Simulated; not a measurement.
# TiCo: from a guess to a relaxed structure, part 2 of 2

Aim: relax a trial structure of TiCo and see where it ends.

DFT PBE, scalar-relativistic, plane waves, PAW.

### 4 Relaxation on the finer mesh

The end of the coarse run is made exact in the group found at a tolerance of 0.06 Å and reduced to its primitive cell.

input.yaml

```yaml
crystal:
  lattice:
    - [0.0, 2.6520465444, 2.6520465444]
    - [2.6520465444, 0.0, 2.6520465444]
    - [2.6520465444, 2.6520465444, 0.0]
  atoms:
    - { symbol: Ti, position: [0.5, 0.5, 0.5], spin: 0.16 }
    - { symbol: Co, position: [0.75, 0.75, 0.75] }
basis:
  ecutwfc: 420
kpoints:
  mp_grid: { grid: [18, 18, 18] }
hamiltonian:
  xc: pbe
scf:
  occupations: { method: gaussian, width: 0.1 }
output:
  forces: true
  stress: true
  eigenvalues: true
  populations: true
magnetization:
  spin_polarized: true
relax:
  adjacent_minimum: "off"
  f_tol: 0.01
  max_steps: 80
  cell: { stress_tol: 0.05 }
```

Started as:

```bash
> dft run input.yaml --threads 1 --pin off --max-ram 2560MiB --backend cpu --events-out ev --progress --plain --runs-dir out
```

What it wrote (excerpt; [...] marks lines left out):

```text
Warning: RAYON_NUM_THREADS=1 ignored (pool sized by the plan → 1); use --threads N
[...]
Pseudopotentials: kind: paw
Pseudopotential: Ti, paw, valence charge 12, recommended cutoff 420 eV (normal), Ti.paw
Pseudopotential: Co, paw, valence charge 17, recommended cutoff 420 eV (normal), Co.paw
Functional definition: PBE
[...]
Crystal: 2 atoms, lattice volume = 37.306 Å³
Basis set: ecut = 420 eV, 725 PW (Γ), exchange–correlation on 54×54×54 points (8 copies of the dense FFT grid, shifted against one another)
Bands: 19, of which v1, the nominal top of the filled ones, is band 15 counted from 1 (14 counted from 0)
Symmetry: 24 space group operations
Space group: F-43m (ITA 216), of the structure as read, at distance tolerance 3.3e-5 Å
Magnetic group: BNS 216.74 (UNI 1576), of the structure as read, at distance tolerance 3.3e-5 Å
k-points: 195 of 5832 (time reversal used)
[...]
Starting moments: Σ|m| = 0.16 μB on 1 of 2 sites
[...]
WARN: the starting moments were not kept: the SCF closed with an absolute magnetisation of 3.9e-4 μB, where they sum to 0.16 μB in size (1 site). That is at most 0.1 of that sum. Measured as dr2_m measures the in/out step, that magnetisation stands 3.4e-8 eV from none, at or under the [...]
        0.038639       0.000000       0.000000
       -0.000000       0.038639      -0.000000
        0.000000      -0.000000       0.038639
  P = ⅓ Tr σ = 0.0386 GPa (0.386 kbar)
--- Band table (eV; the first three rows and the last of 390) ---
  k-point 0 ↑: bands = ["-83.7206", "-47.0698", "-47.0698", "-47.0698", "-46.1957", "-22.4755", "-22.4755", "-22.4755", "4.9370", "8.7811", "8.7811", "9.0691", "9.0691", "9.0691", "11.3210", "11.3210", "11.3210", "13.2123", "13.2123"]
[...]
--- Relaxed structure (1 steps of the walk, 1 accepted, 1 SCFs on fresh bases) ---
  F+E_penalty+E_count = -7624.02885171 eV   max|allowed force component| = 4.626e-16 eV/Å   (the final SCF, on the basis selected at the relaxed cell)
  cell:  # Å, volume = 37.3055 Å³
    - [0.0, 2.6520465444, 2.6520465444]
    - [2.6520465444, 0.0, 2.6520465444]
    - [2.6520465444, 2.6520465444, 0.0]
  atoms:
    - { symbol: Ti, position: [0.49999999999999994, 0.49999999999999994, 0.49999999999999994] }
    - { symbol: Co, position: [0.7499999999999999, 0.7499999999999999, 0.7499999999999999] }
--- Löwdin populations: 2 sites ---
  site symbol       q [e]    m [muB]
     0     Ti     11.6569     0.0003
     1     Co     17.1263    -0.0000
  spilling = 0.007476 (of n_electrons = 29.000000)
```

It took 1.9 min on 1 thread of Intel Xeon at 2.70GHz, shared host; peak memory 0.62 GiB.

The steps of the relaxation:

```
step  E - E(step 1) (eV/cell)  largest force component (eV/Å)  pressure (GPa)  volume (Å³)
   1                   0.0000                          0.0000            0.04        37.31
   2                   0.0000                          0.0000            0.04        37.31
```

Step 1 is the start. Step 2 repeats the geometry before it on a plane-wave basis chosen anew for that cell, so its energy need not be comparable with the rows above.

Lengths and angles in the start's conventional setting:

|  | before | after | change |
| --- | --- | --- | --- |
| a (Å) | 5.304 | 5.304 | 0.0 % |
| b (Å) | 5.304 | 5.304 | 0.0 % |
| c (Å) | 5.304 | 5.304 | 0.0 % |
| volume (Å³/atom) | 18.65 | 18.65 | 0.0 % |
| shortest distance (Å) | 2.297 | 2.297 | 0.0 % |
| space group (0.01 Å) | F-43m | F-43m | same |

Forces and stress were held to the start's 24 operations: a distortion of lower symmetry was not tested.

Per atom:

```
atom  Löwdin electrons
 Ti1             11.66
 Co2             17.13
```

The Löwdin counts miss 0.22 of the 29 electrons, which the atomic orbitals do not span, so they are no charges.

### 5 Variant: mp_grid.grid [14, 14, 14], mp_grid.shift [0.5, 0.5, 0.5], occupations.method fermi_dirac, occupations.width 0.01

input.yaml

```yaml
crystal:
  lattice:
    - [0.0, 2.6520465444, 2.6520465444]
    - [2.6520465444, 0.0, 2.6520465444]
    - [2.6520465444, 2.6520465444, 0.0]
  atoms:
    - { symbol: Ti, position: [0.5, 0.5, 0.5], spin: 0.16 }
    - { symbol: Co, position: [0.75, 0.75, 0.75] }
basis:
  ecutwfc: 420
kpoints:
  mp_grid: { grid: [14, 14, 14], shift: [0.5, 0.5, 0.5] }
hamiltonian:
  xc: pbe
scf:
  occupations: { method: fermi_dirac, width: 0.01 }
output:
  forces: true
  eigenvalues: true
  stress: true
magnetization:
  spin_polarized: true
```

Started as:

```bash
> dft run input.yaml --threads 1 --pin off --max-ram 2560MiB --backend cpu --events-out ev --progress --plain --runs-dir out
```

What it wrote (excerpt; [...] marks lines left out):

```text
Warning: crystal.symmetry: narrowed to the stabiliser of the k-point mesh — unitary ops 24 → 6; excluded 18 operations that carry a point of the 14×14×14 mesh (shift [0.5, 0.5, 0.5]) off the mesh (the run samples exactly the mesh kpoints.mp_grid names, as under crystal.symmetry.detect: [...]
Warning: RAYON_NUM_THREADS=1 ignored (pool sized by the plan → 1); use --threads N
[...]
[... 4 set-up lines as earlier in the session ...]
[...]
Crystal: 2 atoms, lattice volume = 37.306 Å³
Basis set: ecut = 420 eV, 725 PW (Γ), exchange–correlation on 54×54×54 points (8 copies of the dense FFT grid, shifted against one another)
Bands: 19, of which v1, the nominal top of the filled ones, is band 15 counted from 1 (14 counted from 0)
Symmetry: 6 space group operations
k-points: 280 of 2744 (time reversal used)
[...]
Starting moments: Σ|m| = 0.16 μB on 1 of 2 sites
[...]
SCF converged after 34 iterations
Magnetization: 0.4799 μB (14.7399 up, 14.2601 down)
Absolute magnetization: 0.5827 μB (∫|ρ↑−ρ↓|, with the PAW one-centre terms)
Spin contamination: 0.0073 ħ² per cell (⟨S²⟩ above its minimum at these occupations)
Per-site moments (μB) at R_I (Å): [(0.26590295912998585, 0.9474051177810183), (-0.02472743834282078, 0.9474051177810183)]
Free energy (F): -7624.019431 eV
[...]
E sigma→0 (E₀):  -7624.018870 eV
Entropy (-TS):   -0.001122 eV (-0.561 meV/atom)
Fermi energy:    10.416318 eV
[...]
--- Forces (eV/Å), atoms counted from 1 ---
  atom   1  Ti     0.00372503     0.00372503     0.00372503
  atom   2  Co    -0.00372429    -0.00372429    -0.00372429
[...]
--- Stress (GPa, compression-positive) ---
        0.065641      -0.014247      -0.014247
       -0.014247       0.065641      -0.014247
       -0.014247      -0.014247       0.065641
  P = ⅓ Tr σ = 0.0656 GPa (0.656 kbar)
--- Band table (eV; the first three rows and the last of 560) ---
  k-point 0 ↑: bands = ["-83.6845", "-47.0361", "-47.0356", "-47.0356", "-46.3291", "-22.6124", "-22.6110", "-22.6110", "4.8543", "8.7509", "8.7509", "9.0342", "9.0531", "9.0531", "11.1976", "11.2191", "11.2191", "13.1312", "13.1312"]
[...]
```

Wall time 2 min (1 thread of Intel Xeon at 2.70GHz, shared host); peak memory 0.7 GiB.

| run | ending | energy change | pressure (GPa) | gap (eV) | abs. moment (μB) | force (eV/Å) | cycles | time |
| --- | --- | --- | --- | --- | --- | --- | --- | --- |
| step 4 | converged | 0 | 0.0 | 0.00 | 0.00 | 0.00 | - | 1.9 min |
| variant | converged | -0.4 meV/atom (σ→0) | 0.1 | 0.00 | 0.58 | 0.01 | 34 | 2 min |

Changing the k-point mesh and smearing moves the energy by -0.4 meV/atom (σ→0 values), and the absolute moment goes from 0.00 to 0.58 μB. More than one kind of setting changed, and this run alone doesn't tell their shares apart.

### 6 What came out

The summary covers parts 1 to 2. Changes of volume or cell count from the first structure of part 1.

| quantity | value |
| --- | --- |
| symmetry at the end (tolerance 0.05 Å) | space group F-43m (No. 216) |
| conventional cell | a = 5.304 Å, b = 5.304 Å, c = 5.304 Å, α = 90.00°, β = 90.00°, γ = 90.00° |
| volume | 18.65 Å³/atom |
| energy over the elements | +0.90 eV/atom |
| gap on the mesh | none (metal) |

The space group F-43m (No. 216) is kept, and the volume per atom grows by 30.2 % from the first guess. The formation energy is positive, so the separate elements lie lower. No finished test with a distortion of lower symmetry is shown, so the end may be a saddle point. Other magnetic orders were not searched.
